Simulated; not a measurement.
# H4WO5: a spread of methods and bases, part 2 of 2

Gaussian basis; the settings change from run to run. The steps go on from the part before.

### Step 9. wB97/def2-SVPD

Set apart from the defaults: unrestricted orbitals.

File in.yaml:

```yaml
crystal:
  periodic: [false, false, false]
  atoms:
    - {symbol: O, position_ang: [0.238625, -0.430470, 1.992514]}
    - {symbol: W, position_ang: [0.174385, -0.026281, 0.352221]}
    - {symbol: O, position_ang: [1.485085, -1.163796, -0.386909]}
    - {symbol: O, position_ang: [-1.219496, -1.130011, -0.401073]}
    - {symbol: O, position_ang: [-1.214091, 1.280814, 0.098381]}
    - {symbol: O, position_ang: [1.257542, 1.507157, 0.098993]}
    - {symbol: H, position_ang: [1.705755, -1.273032, -1.314151]}
    - {symbol: H, position_ang: [-1.116152, -2.075896, -0.259428]}
    - {symbol: H, position_ang: [-2.087886, 0.908950, -0.051407]}
    - {symbol: H, position_ang: [0.859233, 2.351464, -0.126141]}
basis:
  gaussian: {orbitals: def2-SVPD}
magnetization: {spin_polarized: true, initial_magnetization: 0}
hamiltonian: {xc: {name: wB97}}
```

Run with:

```bash
$ dft run in.yaml --threads 4 --pin off --events-out ev --progress --plain --max-ram 11315MiB
```

Output:

```text
Functional definition: wB97
  name "wB97"
  cite "Chai & Head-Gordon, J. Chem. Phys. 128, 084106 (2008) doi:10.1063/1.2834918"
  cite "Becke, J. Chem. Phys. 107, 8554 (1997) doi:10.1063/1.475007"
  parameter omega = 0.4/bohr
  parameter cx1 = 1.13116
  parameter cx2 = -2.74915
  parameter cx3 = 12.0900
  parameter cx4 = -5.71642
  parameter css1 = -2.55352
  parameter css2 = 11.8926
  parameter css3 = -26.9452
  parameter css4 = 17.0927
  parameter cos1 = 3.99051
  parameter cos2 = -17.0066
  parameter cos3 = 1.07292
  parameter cos4 = 8.88211
  # The coefficients of nought are those of the uniform gas.
  exchange = spin_sum(e_x_unif_sr(omega)*poly(b97_u_x, 1, cx1, cx2, cx3, cx4)) + exact_x_lr(omega)
  correlation = spin_sum(e_c_pw_same_spin*poly(b97_u_same, 1, css1, css2, css3, css4))
      + integral(e_c_pw_opposite_spin*poly(b97_u_opposite, 1, cos1, cos2, cos3, cos4))
1497 factors; their error is unknown
694 factors; integrals over basis functions are off by at most 1.8e-5 eV
mean field evaluation 1: about -12101.2951 eV, gradient 7.7e1 eV
mean field evaluation 2: about -12054.0660 eV, gradient 1.4e2 eV
mean field evaluation 4: about -12122.1937 eV, gradient 8.9e0 eV
mean field evaluation 8: about -12122.4728 eV, gradient 4.5e-1 eV
mean field evaluation 16: about -12122.3982 eV, gradient 2.0e-3 eV
mean field -12122.39818916 eV, -445.4899165949 hartree, gradient 4.3e-5 eV, S^2 0.000000; 0 other end points of the search recorded, 0 dependent functions left out
reference -12122.39817296 eV, -445.4899159995 hartree; 29, 29 occupied and 153, 153 virtual orbitals, 1497 factors
Total energy: -12122.39817296 eV, -445.4899159995 hartree
```

Run time: 14 s. Hardware: 4 threads of Arm Neoverse V1, shared host; peak memory 0.67 GiB.

⟨S²⟩ 0.000.

### Step 10. B2PLYP/def2-TZVP

This run has charge +1, multiplicity 2, high accuracy.

Edit in.yaml of step 9 so:

```diff
@@ -14,4 +14,7 @@
 basis:
-  gaussian: {orbitals: def2-SVPD}
-magnetization: {spin_polarized: true, initial_magnetization: 0}
-hamiltonian: {xc: {name: wB97}}
+  gaussian: {orbitals: def2-TZVP}
+total_charge: 1
+magnetization: {spin_polarized: true, initial_magnetization: 1}
+hamiltonian: {xc: {name: B2PLYP}}
+accuracy: high
+output: {forces: true}
```

Same command.

Output:

```text
Functional definition: B2PLYP
  name "B2PLYP"
  cite "Grimme, J. Chem. Phys. 124, 034108 (2006) doi:10.1063/1.2148954"
  cite "Becke, Phys. Rev. A 38, 3098 (1988) doi:10.1103/PhysRevA.38.3098"
  cite "Lee, Yang & Parr, Phys. Rev. B 37, 785 (1988) doi:10.1103/PhysRevB.37.785"
  parameter a = 0.53
  parameter c = 0.27
  exchange = (1 - a)*b88_x + a*exact_x
  correlation = (1 - c)*lyp_c + c*(mp2_os + mp2_ss)
3977 factors; integrals over basis functions are off by at most 2.9e-8 eV
mean field evaluation 1: about -12078.3363 eV, gradient 8.3e1 eV
mean field evaluation 2: about -12078.4607 eV, gradient 8.3e1 eV
mean field evaluation 4: about -12096.7201 eV, gradient 3.1e1 eV
mean field evaluation 8: about -12100.2638 eV, gradient 8.9e-1 eV
mean field evaluation 16: about -12100.3646 eV, gradient 1.8e-1 eV
mean field evaluation 32: about -12100.4791 eV, gradient 1.1e0 eV
mean field evaluation 64: about -12100.3747 eV, gradient 7.5e-1 eV
mean field evaluation 96: about -12080.5718 eV, gradient 6.8e1 eV
mean field -12100.53465930 eV, -444.6864466923 hartree, gradient 3.1e-8 eV, S^2 0.864778; 6 other end points of the search recorded, 0 dependent functions left out
5 core orbitals not correlated: weight in the atoms' cores, before any rotation towards them, 1.000 or more for the frozen orbitals, at most 0.000 for the correlated occupied ones
reference -12100.53468621 eV, -444.6864476812 hartree; 24, 23 occupied and 190, 191 virtual orbitals, 3977 factors
second order -54.07302489 eV of doubles, -0.00000000 eV of singles
the calculation of the forces begins
Total energy: -12115.13440293 eV, -445.2229773746 hartree
Atom 0 at     0.238625    -0.430470     1.992514 Å, force    -0.062325    -0.194216     2.138509 eV/Å
Atom 1 at     0.174385    -0.026281     0.352221 Å, force     3.371685    -2.896069    -2.785759 eV/Å
Atom 2 at     1.485085    -1.163796    -0.386909 Å, force    -0.921398     0.785173     1.057108 eV/Å
Atom 3 at    -1.219496    -1.130011    -0.401073 Å, force     0.333433     1.326349     0.218160 eV/Å
Atom 4 at    -1.214091     1.280814     0.098381 Å, force    -1.012168     1.762967     0.135271 eV/Å
Atom 5 at     1.257542     1.507157     0.098993 Å, force    -0.822157    -0.500958     0.120094 eV/Å
Atom 6 at     1.705755    -1.273032    -1.314151 Å, force     0.311931    -0.208960    -0.513912 eV/Å
Atom 7 at    -1.116152    -2.075896    -0.259428 Å, force    -0.224368    -0.498008    -0.020043 eV/Å
Atom 8 at    -2.087886     0.908950    -0.051407 Å, force    -1.211466    -0.282421    -0.212142 eV/Å
Atom 9 at     0.859233     2.351464    -0.126141 Å, force     0.236833     0.706144    -0.137285 eV/Å
Dipole moment:    -0.495971     0.131266    -0.597101 e Å
```

Wall time 3.2 min (4 threads of Arm Neoverse V1, shared host); peak memory 1.9 GiB.

Largest force 5.246 eV/Å, ⟨S²⟩ 0.865. The spin excess of 0.11 shows a contaminated determinant.

### Step 11. The runs in one table

```tsv
level	charge	multiplicity	geometry	functions	energy (eV)	time
PBEsol/def2-SVPD	0	1	shaken	182	-12071.263	3.2 s
wPBEh/def2-mTZVP	0	1	relaxed	168	-12124.550	3.5 s
B2GP-PLYP/def2-SVP	0	1	relaxed	122	-12106.706	4.7 s
wB97/x2c-TZVPPall	0	1	relaxed	308	-449714.532	8 s
HF/def2-TZVPD	0	1	relaxed	279	-12064.737	2.9 s
PBE-QIDH/x2c-TZVPPall	0	3	shaken	308	-449594.269	5 min
RPBE/def2-TZVP	0	1	shaken	219	-12138.619	3 s
wB97/def2-SVPD	0	1	relaxed	182	-12122.398	14 s
B2PLYP/def2-TZVP	1	2	relaxed	219	-12115.134	3.2 min
```

### Step 12. Results

What follows sums up all 2 parts.

| quantity | value |
| --- | --- |
| runs | 9 |
| quickest | HF/def2-TZVPD, 2.9 s |
| slowest | PBE-QIDH/x2c-TZVPPall, 5 min |
| spread of total energies, same state and geometry | 437649.8 eV |
| dipole, same state and geometry | 3.33 to 3.37 D |

PBE-QIDH/x2c-TZVPPall took 103 times as long as HF/def2-TZVPD. The jobs differ in tasks and options as well as level. Total energies at one charge and spin differ by 437650 eV between levels, so only differences within one level mean anything. Some of these runs are scalar-relativistic and others not, which shifts the totals of all-electron atoms past neon by several eV an atom and more; core potentials, where a basis has them, take the core out of the total altogether. At the PBE0-D4/def2-TZVP geometry and in the same state, the sound runs without point charges leave forces up to 1.02 eV/Å (wB97/x2c-TZVPPall), against 28.7 eV/Å where the atoms were moved.
